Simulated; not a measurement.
# CH3F3MoOS: one molecule under many settings, part 2 of 2

Gaussian basis; the settings change from run to run. The steps go on from the part before.

## Step 6: BHLYP/ANO-RCC-VTZP

File in.yaml:

```yaml
crystal:
  periodic: [false, false, false]
  atoms:
    - {symbol: C, position_ang: [0.294485, -1.686528, 0.209364]}
    - {symbol: O, position_ang: [0.687004, -0.344213, 0.131848]}
    - {symbol: Mo, position_ang: [-0.119126, 1.274160, -0.122308]}
    - {symbol: F, position_ang: [-1.078090, 0.404480, -1.462498]}
    - {symbol: F, position_ang: [-1.632767, 2.324689, -0.054942]}
    - {symbol: F, position_ang: [0.020842, 1.637144, 1.684773]}
    - {symbol: S, position_ang: [1.318064, 2.440215, -1.061163]}
    - {symbol: H, position_ang: [1.170376, -2.313399, 0.032779]}
    - {symbol: H, position_ang: [-0.463499, -1.885046, -0.555220]}
    - {symbol: H, position_ang: [-0.114190, -1.902602, 1.200366]}
basis:
  gaussian: {orbitals: ANO-RCC-VTZP}
hamiltonian: {xc: {name: BHLYP}}
output: {forces: true}
```

On the command line:

```sh
> dft run in.yaml --threads 4 --pin off --events-out ev --progress --plain --max-ram 11315MiB
```

Log:

```text
Functional definition: BHLYP
  name "BHLYP"
  cite "Becke, J. Chem. Phys. 98, 1372 (1993) doi:10.1063/1.464304"
  cite "Becke, Phys. Rev. A 38, 3098 (1988) doi:10.1103/PhysRevA.38.3098"
  cite "Lee, Yang & Parr, Phys. Rev. B 37, 785 (1988) doi:10.1103/PhysRevB.37.785"
  parameter a = 0.5
  exchange = (1 - a)*b88_x + a*exact_x
  correlation = lyp_c
1885 factors; integrals over basis functions are off by at most 1.1e-3 eV
mean field evaluation 1: about -132312.7630 eV, gradient 8.6e1 eV
mean field evaluation 2: about -132229.6165 eV, gradient 2.6e2 eV
mean field evaluation 4: about -132323.8217 eV, gradient 1.8e1 eV
mean field evaluation 8: about -132324.4496 eV, gradient 4.9e-1 eV
mean field evaluation 16: about -132324.8078 eV, gradient 5.3e-3 eV
mean field -132324.80783685 eV, -4862.8469950280 hartree, gradient 3.7e-5 eV, S^2 0.000000; 0 other end points of the search recorded, 0 dependent functions left out
the calculation of the forces begins
reference -132324.80807857 eV, -4862.8470039112 hartree; 51, 51 occupied and 243, 243 virtual orbitals, 1885 factors
Total energy: -132324.80807857 eV, -4862.8470039112 hartree
Relativity: scalar
Atom 0 at     0.294485    -1.686528     0.209364 Å, force    -0.103326    -0.370062    -0.007328 eV/Å
Atom 1 at     0.687004    -0.344213     0.131848 Å, force    -0.280934     0.379576    -0.014081 eV/Å
Atom 2 at    -0.119126     1.274160    -0.122308 Å, force     0.293917     0.028688    -0.146900 eV/Å
Atom 3 at    -1.078090     0.404480    -1.462498 Å, force     0.129775     0.147330     0.206331 eV/Å
Atom 4 at    -1.632767     2.324689    -0.054942 Å, force     0.242037    -0.205802     0.015224 eV/Å
Atom 5 at     0.020842     1.637144     1.684773 Å, force    -0.037931    -0.050794    -0.288597 eV/Å
Atom 6 at     1.318064     2.440215    -1.061163 Å, force    -0.371764    -0.281132     0.239494 eV/Å
Atom 7 at     1.170376    -2.313399     0.032779 Å, force    -0.285741     0.214645     0.058973 eV/Å
Atom 8 at    -0.463499    -1.885046    -0.555220 Å, force     0.265814     0.057399     0.259029 eV/Å
Atom 9 at    -0.114190    -1.902602     1.200366 Å, force     0.148152     0.080151    -0.322144 eV/Å
Dipole moment:     0.365369    -0.613908    -0.013152 e Å
```

It took 34 s on 4 threads of Arm Neoverse V2, shared host; peak memory 1.5 GiB.

Largest force 0.524 eV/Å, dipole 3.43 D.

## Step 7: r2SCANh/def2-SVPD

in.yaml, as its differences from that of step 6:

```diff
@@ -14,4 +14,4 @@
 basis:
-  gaussian: {orbitals: ANO-RCC-VTZP}
-hamiltonian: {xc: {name: BHLYP}}
+  gaussian: {orbitals: def2-SVPD}
+hamiltonian: {xc: {name: r2SCANh}}
 output: {forces: true}
```

Launched as before.

Log:

```text
Functional definition: r2SCANh
  name "r2SCANh"
  cite "Bursch, Neugebauer, Ehlert & Grimme, J. Chem. Phys. 156, 134105 (2022) doi:10.1063/5.0086040"
  cite "Furness, Kaplan, Ning, Perdew & Sun, J. Phys. Chem. Lett. 11, 8208 (2020) doi:10.1021/acs.jpclett.0c02405"
  cite "Furness, Kaplan, Ning, Perdew & Sun, J. Phys. Chem. Lett. 11, 9248 (2020) doi:10.1021/acs.jpclett.0c03077"
  parent r2scan
  parameter a = 0.1
  parameter k0 = 0.174
  parameter k1 = 0.065
  parameter a1 = 4.9479
  exchange = (1 - a)*r2scan_x(k0 = k0, k1 = k1, a1 = a1) + a*exact_x
  correlation = r2scan_c
1677 factors; their error is unknown
mean field evaluation 1: about -23951.0080 eV, gradient 8.1e1 eV
mean field evaluation 2: about -23789.8950 eV, gradient 2.8e2 eV
mean field evaluation 4: about -23960.7642 eV, gradient 3.2e1 eV
mean field evaluation 8: about -23962.7958 eV, gradient 7.1e-1 eV
mean field evaluation 16: about -23962.8328 eV, gradient 2.8e-3 eV
mean field -23962.83276089 eV, -880.6178613713 hartree, gradient 2.9e-5 eV, S^2 0.000000; 0 other end points of the search recorded, 0 dependent functions left out
the calculation of the forces begins
reference -23962.83277967 eV, -880.6178620614 hartree; 37, 37 occupied and 160, 160 virtual orbitals, 1677 factors
Total energy: -23962.83277967 eV, -880.6178620614 hartree
Atom 0 at     0.294485    -1.686528     0.209364 Å, force     0.048046     0.090408    -0.005447 eV/Å
Atom 1 at     0.687004    -0.344213     0.131848 Å, force     0.131848    -0.222251     0.027627 eV/Å
Atom 2 at    -0.119126     1.274160    -0.122308 Å, force    -0.142493    -0.065829     0.088556 eV/Å
Atom 3 at    -1.078090     0.404480    -1.462498 Å, force    -0.104199    -0.130996    -0.163348 eV/Å
Atom 4 at    -1.632767     2.324689    -0.054942 Å, force    -0.222483     0.162896     0.005453 eV/Å
Atom 5 at     0.020842     1.637144     1.684773 Å, force     0.026500     0.061909     0.249991 eV/Å
Atom 6 at     1.318064     2.440215    -1.061163 Å, force     0.315443     0.260400    -0.205342 eV/Å
Atom 7 at     1.170376    -2.313399     0.032779 Å, force     0.153875    -0.111798    -0.034176 eV/Å
Atom 8 at    -0.463499    -1.885046    -0.555220 Å, force    -0.134350    -0.013240    -0.137379 eV/Å
Atom 9 at    -0.114190    -1.902602     1.200366 Å, force    -0.072188    -0.031499     0.174066 eV/Å
Dipole moment:     0.282672    -0.686178     0.037130 e Å
```

It took 8.5 s on 4 threads of Arm Neoverse V2, shared host; peak memory 0.72 GiB.

Largest force 0.458 eV/Å, dipole 3.57 D.

## Step 8: RPA/def2-TZVPD

Set apart from the defaults: the search for lower states set to light.

in.yaml, as its differences from that of step 7:

```diff
@@ -14,4 +14,5 @@
 basis:
-  gaussian: {orbitals: def2-SVPD}
-hamiltonian: {xc: {name: r2SCANh}}
-output: {forces: true}
+  gaussian: {orbitals: def2-TZVPD}
+hamiltonian: {xc: {name: HF}}
+correlation: {method: rpa}
+scf: {lower_state_search: light}
```

Launched as before.

Log:

```text
Functional definition: HF
  name "HF"
  cite "Fock, Z. Phys. 61, 126 (1930) doi:10.1007/BF01340294"
  parent pbe
  exchange = exact_x
  correlation = 0
2116 factors; integrals over basis functions are off by at most 1.0e-3 eV
mean field evaluation 1: about -23883.8441 eV, gradient 7.9e1 eV
mean field evaluation 2: about -23884.1514 eV, gradient 8.0e1 eV
mean field evaluation 4: about -23894.9772 eV, gradient 1.6e1 eV
mean field evaluation 8: about -23895.4920 eV, gradient 1.6e0 eV
mean field evaluation 16: about -23895.5049 eV, gradient 4.1e-5 eV
mean field -23895.50487154 eV, -878.1436070740 hartree, gradient 2.7e-6 eV, S^2 0.000000; 0 other end points of the search recorded, 0 dependent functions left out; unrestricted orbitals would lower it
10 core orbitals not correlated: weight in the atoms' cores, before any rotation towards them, 1.000 or more for the frozen orbitals, at most 0.000 for the correlated occupied ones
reference -23895.50487154 eV, -878.1436070740 hartree; 27, 27 occupied and 273, 273 virtual orbitals, 2116 factors
Total energy: -23950.65663579 eV, -880.1703970271 hartree
```

Run time: 14 s. Hardware: 4 threads of Arm Neoverse V2, shared host; peak memory 1.2 GiB.

## Step 9: B97M-V/def2-TZVP

in.yaml, as its differences from that of step 8:

```diff
@@ -14,5 +14,3 @@
 basis:
-  gaussian: {orbitals: def2-TZVPD}
-hamiltonian: {xc: {name: HF}}
-correlation: {method: rpa}
-scf: {lower_state_search: light}
+  gaussian: {orbitals: def2-TZVP}
+hamiltonian: {xc: {name: B97M-V}}
```

Launched as before.

Log:

```text
Functional definition: B97M-V
  name "B97M-V"
  cite "Mardirossian & Head-Gordon, J. Chem. Phys. 142, 074111 (2015) doi:10.1063/1.4907719"
  cite "Becke, J. Chem. Phys. 107, 8554 (1997) doi:10.1063/1.475007"
  cite "Vydrov & Van Voorhis, J. Chem. Phys. 133, 244103 (2010) doi:10.1063/1.3521275"
  # Of w^i u^j: cxij and so on, Table III.
  parameter cx00 = 1.000
  parameter cx01 = 1.308
  parameter cx02 = 1.901
  parameter cx10 = 0.416
  parameter cx11 = 3.070
  parameter css00 = 1.000
  parameter css02 = -1.855
  parameter css10 = -5.668
  parameter css32 = -20.497
  parameter css42 = -20.364
  parameter cos00 = 1.000
  parameter cos01 = 1.573
  parameter cos03 = -6.298
  parameter cos10 = 2.535
  parameter cos32 = -6.427
  parameter b = 6.0
  parameter c = 0.01
  gx(w, u) = cx00 + cx01*u + cx02*u^2 + (cx10 + cx11*u)*w
  gss(w, u) = css00 + css02*u^2 + css10*w + (css32*w^3 + css42*w^4)*u^2
  gos(w, u) = cos00 + cos01*u + cos03*u^3 + cos10*w + cos32*w^3*u^2
  exchange = spin_sum(e_x_unif_s*gx(b97_w, b97_u_x))
  correlation = spin_sum(e_c_pw_mod_same_spin*gss(b97_w, b97_u_same))
      + integral(e_c_pw_mod_opposite_spin*gos(b97_w_opposite, b97_u_opposite)) + vv10(b, c)
1500 factors; their error is unknown
mean field evaluation 1: about -23966.0448 eV, gradient 9.0e1 eV
mean field evaluation 2: about -23758.8485 eV, gradient 3.3e2 eV
mean field evaluation 4: about -23975.1392 eV, gradient 5.1e1 eV
mean field evaluation 8: about -23979.9692 eV, gradient 2.6e0 eV
mean field evaluation 16: about -23979.9663 eV, gradient 1.0e-3 eV
mean field -23979.96634888 eV, -881.2475091162 hartree, gradient 2.5e-5 eV, S^2 0.000000; 0 other end points of the search recorded, 0 dependent functions left out
reference -23979.96644208 eV, -881.2475125414 hartree; 37, 37 occupied and 213, 213 virtual orbitals, 1500 factors
Total energy: -23979.96644208 eV, -881.2475125414 hartree
```

Run time: 11 s. Hardware: 4 threads of Arm Neoverse V2, shared host.

## Step 10: All runs side by side

```tsv
level	charge	multiplicity	geometry	functions	energy (eV)	time
BLYP/def2-TZVP	0	1	relaxed	250	-23985.251	12 s
wB97/def2-mTZVP	0	1	relaxed	164	-23981.190	6.5 s
PBE/def2-TZVPD	0	1	relaxed	310	-23971.663	6 s
r2SCAN50/x2c-TZVPPall	0	1	relaxed	318	-132321.783	17 s
BHLYP/ANO-RCC-VTZP	0	1	relaxed	294	-132324.808	34 s
r2SCANh/def2-SVPD	0	1	relaxed	197	-23962.833	8.5 s
RPA/def2-TZVPD	0	1	relaxed	310	-23950.657	14 s
B97M-V/def2-TZVP	0	1	relaxed	250	-23979.966	11 s
```

## Step 11: Outcome

What follows sums up all 2 parts.

| quantity | value |
| --- | --- |
| runs | 8 |
| quickest | PBE/def2-TZVPD, 6 s |
| slowest | BHLYP/ANO-RCC-VTZP, 34 s |
| spread of total energies, same state and geometry | 108374.2 eV |
| dipole, same state and geometry | 3.43 to 3.57 D |

What this shows: BHLYP/ANO-RCC-VTZP took 6 times as long as PBE/def2-TZVPD. The jobs differ in tasks and options as well as level. Total energies at one charge and spin differ by 108374 eV between levels, so only differences within one level mean anything. Some of these runs are scalar-relativistic and others not, which shifts the totals of all-electron atoms past neon by several eV an atom and more; core potentials, where a basis has them, take the core out of the total altogether. At the PBE0-D4/def2-TZVP geometry and in the same state, the sound runs without point charges leave forces up to 1.51 eV/Å (BLYP/def2-TZVP). At that geometry and state the dipole changes by 4 % between the lowest and highest value.
